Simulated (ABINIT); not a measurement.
The system is Si.

```
Si
1.0
     3.83132    0.00000    0.00000
    -1.91566    3.31802    0.00000
     0.00000    0.00000    6.33262
Si
4
Direct
  0.66667 0.33333 0.93699
  0.33333 0.66667 0.43699
  0.66667 0.33333 0.56301
  0.33333 0.66667 0.06301
```

This isn't the form of Si at room conditions, which is diamond.

| Quantity | Value |
| --- | --- |
| Program | ABINIT 10.8.3 (patched build) |
| Task | relaxation of cell and atoms |
| Functional | LDA |
| Potentials or basis | JTH PAW LDA v2.0 |
| Cutoff | 408 eV |
| k mesh | 6 × 6 × 3 |
| Occupations | fermi-dirac, width 0.05 eV |
| Spin | no spin polarisation |

At the start: pressure -2.0 GPa; volume 20.13 Å³/atom.

Task: How do energy, volume and symmetry change on relaxing?

Result: Over 6 steps the energy falls by 2.8 meV/atom and the volume is 19.69 Å³/atom (-2.1 %); space group P6_3/mmc (No. 194, to 0.05 Å).

Step by step:
| step | energy change (eV) | largest force (eV/Å) | pressure (GPa) | volume (Å³) |
| --- | --- | --- | --- | --- |
| 1 | 0.0000 | 0.0185 | -2.01 | 80.50 |
| 2 | -0.0054 | 0.0116 | -1.46 | 80.01 |
| 3 | -0.0111 | 0.0042 | 0.04 | 78.74 |
| 4 | -0.0111 | 0.0021 | 0.00 | 78.77 |
| 5 | -0.0111 | 0.0009 | 0.00 | 78.77 |
| 6 | -0.0111 | 0.0006 | 0.00 | 78.77 |

Final structure:
```xyz
4
Lattice="3.8042 0.0000 0.0000 -1.9021 3.2945 0.0000 0.0000 0.0000 6.2853" Properties=species:S:1:pos:R:3 pbc="T T T"
Si    1.9021    1.0982    5.8898
Si    0.0000    2.1963    2.7471
Si    1.9021    1.0982    3.5382
Si    0.0000    2.1963    0.3955
```

Cost: the LDA cell relaxation behind this (4 atoms in its input) took 36 s (wall time) on one thread of Arm Neoverse V2. Command: `abinit run.abi > log 2>&1`. The host was shared with other jobs, which can slow a run.
